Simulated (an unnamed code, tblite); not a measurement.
# C₆₀H₄₂: rung by rung, part 2 of 2

How do method and basis change the picture of C₆₀H₄₂ (singlet)?

unnamed code, Gaussian basis; as each input shows.

### Step 11. B3LYP-D4/6-31G

in.yaml

```yaml
crystal:
  periodic: [false, false, false]
  atoms:
    - {symbol: C, position_ang: [20.876378, 0.050569, 0.001735]}
    - {symbol: C, position_ang: [20.169204, -0.970504, 0.643798]}
    - {symbol: C, position_ang: [18.774342, -0.990358, 0.608801]}
    - {symbol: C, position_ang: [18.052022, 0.008794, -0.071837]}
    - {symbol: C, position_ang: [16.573280, -0.013213, -0.110137]}
    - {symbol: C, position_ang: [15.825246, 1.180050, -0.133356]}
    - {symbol: C, position_ang: [14.433475, 1.159632, -0.171047]}
    - {symbol: C, position_ang: [13.722297, -0.055866, -0.180966]}
    - {symbol: C, position_ang: [12.245888, -0.077815, -0.214527]}
    - {symbol: C, position_ang: [11.515098, -1.063112, 0.478177]}
    - {symbol: C, position_ang: [10.123172, -1.079286, 0.453577]}
    - {symbol: C, position_ang: [9.392818, -0.115783, -0.270812]}
    - {symbol: C, position_ang: [7.915495, -0.131765, -0.292416]}
    - {symbol: C, position_ang: [7.173133, 1.059196, -0.420813]}
    - {symbol: C, position_ang: [5.780997, 1.045686, -0.433804]}
    - {symbol: C, position_ang: [5.061629, -0.159305, -0.309876]}
    - {symbol: C, position_ang: [3.584661, -0.170930, -0.302957]}
    - {symbol: C, position_ang: [2.868726, -1.067012, 0.513500]}
    - {symbol: C, position_ang: [1.476642, -1.066393, 0.536679]}
    - {symbol: C, position_ang: [0.734570, -0.176149, -0.262542]}
    - {symbol: C, position_ang: [-0.741986, -0.167978, -0.227497]}
    - {symbol: C, position_ang: [-1.502275, 0.069420, -1.388935]}
    - {symbol: C, position_ang: [-2.894185, 0.080112, -1.350223]}
    - {symbol: C, position_ang: [-3.595130, -0.136071, -0.147167]}
    - {symbol: C, position_ang: [-5.071932, -0.111340, -0.099786]}
    - {symbol: C, position_ang: [-5.785554, -0.876208, 0.844191]}
    - {symbol: C, position_ang: [-7.175819, -0.838831, 0.903465]}
    - {symbol: C, position_ang: [-7.922771, -0.042843, 0.013966]}
    - {symbol: C, position_ang: [-9.397284, 0.001985, 0.083899]}
    - {symbol: C, position_ang: [-10.182963, 0.102850, -1.080097]}
    - {symbol: C, position_ang: [-11.573108, 0.143932, -1.009854]}
    - {symbol: C, position_ang: [-12.244624, 0.094269, 0.227473]}
    - {symbol: C, position_ang: [-13.719378, 0.144165, 0.304297]}
    - {symbol: C, position_ang: [-14.419949, -0.517983, 1.331097]}
    - {symbol: C, position_ang: [-15.809036, -0.465924, 1.408533]}
    - {symbol: C, position_ang: [-16.566795, 0.248106, 0.460954]}
    - {symbol: C, position_ang: [-18.042388, 0.304482, 0.544857]}
    - {symbol: C, position_ang: [-18.834100, 0.325398, -0.619940]}
    - {symbol: C, position_ang: [-20.226330, 0.378878, -0.539723]}
    - {symbol: C, position_ang: [-20.860050, 0.412405, 0.706815]}
    - {symbol: C, position_ang: [-20.087223, 0.391645, 1.872574]}
    - {symbol: C, position_ang: [-18.695000, 0.339029, 1.792662]}
    - {symbol: C, position_ang: [-15.867638, 0.907089, -0.568081]}
    - {symbol: C, position_ang: [-14.478133, 0.857627, -0.643623]}
    - {symbol: C, position_ang: [-11.456835, -0.002507, 1.391151]}
    - {symbol: C, position_ang: [-10.067379, -0.051804, 1.321165]}
    - {symbol: C, position_ang: [-7.212234, 0.712512, -0.938575]}
    - {symbol: C, position_ang: [-5.821000, 0.682665, -0.990572]}
    - {symbol: C, position_ang: [-2.832423, -0.370715, 1.014086]}
    - {symbol: C, position_ang: [-1.441224, -0.391390, 0.974378]}
    - {symbol: C, position_ang: [1.450100, 0.711986, -1.087830]}
    - {symbol: C, position_ang: [2.842600, 0.717662, -1.104094]}
    - {symbol: C, position_ang: [5.802351, -1.350831, -0.182964]}
    - {symbol: C, position_ang: [7.194470, -1.337466, -0.178779]}
    - {symbol: C, position_ang: [10.125340, 0.865796, -0.968361]}
    - {symbol: C, position_ang: [11.517170, 0.886618, -0.938119]}
    - {symbol: C, position_ang: [14.469248, -1.249497, -0.155783]}
    - {symbol: C, position_ang: [15.861122, -1.228328, -0.123878]}
    - {symbol: C, position_ang: [18.778847, 1.029376, -0.714756]}
    - {symbol: C, position_ang: [20.173604, 1.051306, -0.676200]}
    - {symbol: H, position_ang: [21.969376, 0.066866, 0.030455]}
    - {symbol: H, position_ang: [20.707916, -1.752341, 1.186869]}
    - {symbol: H, position_ang: [18.233424, -1.778755, 1.139349]}
    - {symbol: H, position_ang: [16.343214, 2.142073, -0.083003]}
    - {symbol: H, position_ang: [13.883687, 2.105265, -0.150507]}
    - {symbol: H, position_ang: [12.047785, -1.805470, 1.081016]}
    - {symbol: H, position_ang: [9.590657, -1.832403, 1.043049]}
    - {symbol: H, position_ang: [7.694860, 2.019270, -0.469479]}
    - {symbol: H, position_ang: [5.238462, 1.993746, -0.497711]}
    - {symbol: H, position_ang: [3.414713, -1.761531, 1.158248]}
    - {symbol: H, position_ang: [0.951256, -1.780833, 1.176781]}
    - {symbol: H, position_ang: [-0.993209, 0.210009, -2.346968]}
    - {symbol: H, position_ang: [-3.449081, 0.223128, -2.281454]}
    - {symbol: H, position_ang: [-5.244150, -1.541279, 1.523170]}
    - {symbol: H, position_ang: [-7.697835, -1.469201, 1.629671]}
    - {symbol: H, position_ang: [-9.695664, 0.107434, -2.059488]}
    - {symbol: H, position_ang: [-12.152003, 0.177799, -1.937037]}
    - {symbol: H, position_ang: [-13.868854, -1.116980, 2.061290]}
    - {symbol: H, position_ang: [-16.321249, -1.021384, 2.199187]}
    - {symbol: H, position_ang: [-18.351185, 0.271707, -1.600145]}
    - {symbol: H, position_ang: [-20.821703, 0.382792, -1.457759]}
    - {symbol: H, position_ang: [-21.950972, 0.454062, 0.769470]}
    - {symbol: H, position_ang: [-20.572062, 0.429143, 2.852766]}
    - {symbol: H, position_ang: [-18.100357, 0.351918, 2.710907]}
    - {symbol: H, position_ang: [-16.421666, 1.501164, -1.300306]}
    - {symbol: H, position_ang: [-13.968177, 1.417925, -1.432171]}
    - {symbol: H, position_ang: [-11.940324, 0.000075, 2.371971]}
    - {symbol: H, position_ang: [-9.485581, -0.090222, 2.246706]}
    - {symbol: H, position_ang: [-7.759389, 1.369199, -1.621708]}
    - {symbol: H, position_ang: [-5.303989, 1.322007, -1.712139]}
    - {symbol: H, position_ang: [-3.336415, -0.498722, 1.975725]}
    - {symbol: H, position_ang: [-0.882514, -0.542279, 1.902628]}
    - {symbol: H, position_ang: [0.904225, 1.426069, -1.711044]}
    - {symbol: H, position_ang: [3.367736, 1.415311, -1.762724]}
    - {symbol: H, position_ang: [5.276977, -2.308943, -0.124124]}
    - {symbol: H, position_ang: [7.733980, -2.287155, -0.122198]}
    - {symbol: H, position_ang: [9.596541, 1.605645, -1.577533]}
    - {symbol: H, position_ang: [12.053489, 1.643644, -1.519226]}
    - {symbol: H, position_ang: [13.949696, -2.211054, -0.202907]}
    - {symbol: H, position_ang: [16.409437, -2.174515, -0.146694]}
    - {symbol: H, position_ang: [18.243291, 1.801478, -1.274014]}
    - {symbol: H, position_ang: [20.716526, 1.849315, -1.190769]}
basis:
  gaussian: {orbitals: 6-31G, fitting: {mean_field: def2-universal-jkfit}}
hamiltonian: {xc: {name: B3LYP}, dispersion: d4}
scf: {omitted_lower_state_checks: [starts]}
output: {orbitals: {seedname: orbitals}}
```

Started as:

```console
$ dft run in.yaml --threads 11 --pin off --events-out ev --progress --plain --max-ram 110592MiB --backend cuda --devices 0, --max-vram 75GiB
```

Output, shortened:

```text
Functional definition: B3LYP
  name "B3LYP"
  cite "Stephens, Devlin, Chabalowski & Frisch, J. Phys. Chem. 98, 11623 (1994) doi:10.1021/j100096a001"
  cite "Becke, Phys. Rev. A 38, 3098 (1988) doi:10.1103/PhysRevA.38.3098"
  cite "Lee, Yang & Parr, Phys. Rev. B 37, 785 (1988) doi:10.1103/PhysRevB.37.785"
  cite "Vosko, Wilk & Nusair, Can. J. Phys. 58, 1200 (1980) doi:10.1139/p80-159"
[...]
5256 factors; integrals over basis functions are off by at most 3.5e-2 eV
[...]
mean field -62892.34700762 eV, -2311.2511225660 hartree, gradient 5.0e-5 eV, S^2 0.000000; 0 other end points of the search recorded, 0 dependent functions left out
reference -62892.34800674 eV, -2311.2511592832 hartree; 201, 201 occupied and 423, 423 virtual orbitals, 5256 factors
Total energy: -62899.04695029 eV, -2311.4973409179 hartree
Checks for a lower state left out: starts
```

Run time: 3.4 s. Hardware: 1 × H100 with 11 threads of AMD EPYC 7R13, shared host; peak host memory 1.3 GiB.

Report: HOMO -5.41 eV, LUMO -1.53 eV.

### Step 12. MP2/def2-SVP

Edit in.yaml of step 11 so:

```diff
@@ -106,4 +106,4 @@
 basis:
-  gaussian: {orbitals: 6-31G, fitting: {mean_field: def2-universal-jkfit}}
-hamiltonian: {xc: {name: B3LYP}, dispersion: d4}
+  gaussian: {orbitals: def2-SVP, initial_orbitals: start.molden}
+correlation: {method: mp2}
 scf: {omitted_lower_state_checks: [starts]}
```

Launched as before.

Output, shortened:

```text
Functional definition: HF
  name "HF"
  cite "Fock, Z. Phys. 61, 126 (1930) doi:10.1007/BF01340294"
  parent pbe
[...]
10888 factors; integrals over basis functions are off by at most 1.6e-3 eV
[...]
mean field -62448.79664255 eV, -2294.9509472989 hartree, gradient 4.0e-6 eV, S^2 0.000000; 0 other end points of the search recorded, 0 dependent functions left out; unrestricted orbitals would lower it
[...]
unrestricted determinant -62450.76989022 eV, -2295.0234628134 hartree, S^2 6.2395
60 core orbitals not correlated: weight in the atoms' cores, before any rotation towards them, 1.000 or more for the frozen orbitals, at most 0.000 for the correlated occupied ones
reference -62448.79664255 eV, -2294.9509472989 hartree; 141, 141 occupied and 849, 849 virtual orbitals, 10888 factors
second order -211.71560294 eV of doubles, -0.00000000 eV of singles
Total energy: -62660.51224549 eV, -2302.7313522011 hartree
Checks for a lower state left out: starts
```

It took 32 s on 1 × H100 with 11 threads of AMD EPYC 7R13, shared host; peak host memory 2.8 GiB.

Hartree-Fock HOMO -7.19 eV, LUMO 1.44 eV. Doubts: restricted state is unstable towards broken spin symmetry.

### Step 13. Comparison

```csv
level,functions,HOMO (eV),LUMO (eV),gap (eV),time
HF/STO-3G,342,-5.36,4.69,10.05,2.2 s
HF/6-31G,624,-7.07,1.74,8.80,2.6 s
PBE-D4/def2-SVP,1050,-5.06,-2.46,2.60,6.5 s
PBE-D4/def2-TZVP,2112,-5.09,-2.54,2.56,13 s
revPBE-D4/def2-TZVP,2112,-5.01,-2.44,2.57,11 s
r2SCAN-D4/def2-TZVP,2112,-5.20,-2.45,2.75,12 s
B3LYP-D4/6-31G,624,-5.41,-1.53,3.88,3.4 s
PBE0-D4/def2-SVP,1050,-5.86,-1.79,4.07,8 s
PBE0-D4/def2-TZVP,2112,-5.85,-1.84,4.01,17 s
```

Energy pieces by basis (eV):

```csv
basis,HF,MP2 correlation,total
def2-SVP,-62448.7966,-211.7156,-62660.5122 (MP2)
```

### Step 14. Binding energy

Free atoms were run apart at each level; binding is atoms less cluster, divided by the number of atoms, without zero-point or spin-orbit terms.

```csv
level,binding an atom (eV)
HF/STO-3G,4.585
HF/6-31G,3.800
HF/def2-SVP,4.073
PBE-D4/def2-SVP,5.685
PBE-D4/def2-TZVP,5.598
revPBE-D4/def2-TZVP,5.459
r2SCAN-D4/def2-TZVP,5.419
B3LYP-D4/6-31G,5.300
PBE0-D4/def2-SVP,5.573
PBE0-D4/def2-TZVP,5.483
MP2/def2-SVP,5.347
```

### Step 15. Results

What follows sums up all 2 parts.

| quantity | value |
| --- | --- |
| gap in def2-TZVP, named functionals, smallest and largest | 2.56 eV (PBE-D4), 4.01 eV (PBE0-D4) |
| correlation energy, MP2/def2-SVP | -211.72 eV |
| binding an atom, functionals in def2-TZVP | 5.42 (r2SCAN-D4) to 5.60 eV (PBE-D4) |
| PBE0 total energy, smallest basis above largest | 64.63 eV (def2-SVP, def2-TZVP) |

**Reading.** Over the named functionals in def2-TZVP the gap runs from 2.56 eV (PBE-D4) to 4.01 eV (PBE0-D4); exact exchange widens it.

The slowest run with a step of its own, MP2/def2-SVP, took 32 s; the quickest functional in def2-TZVP took 11 s (shared host).
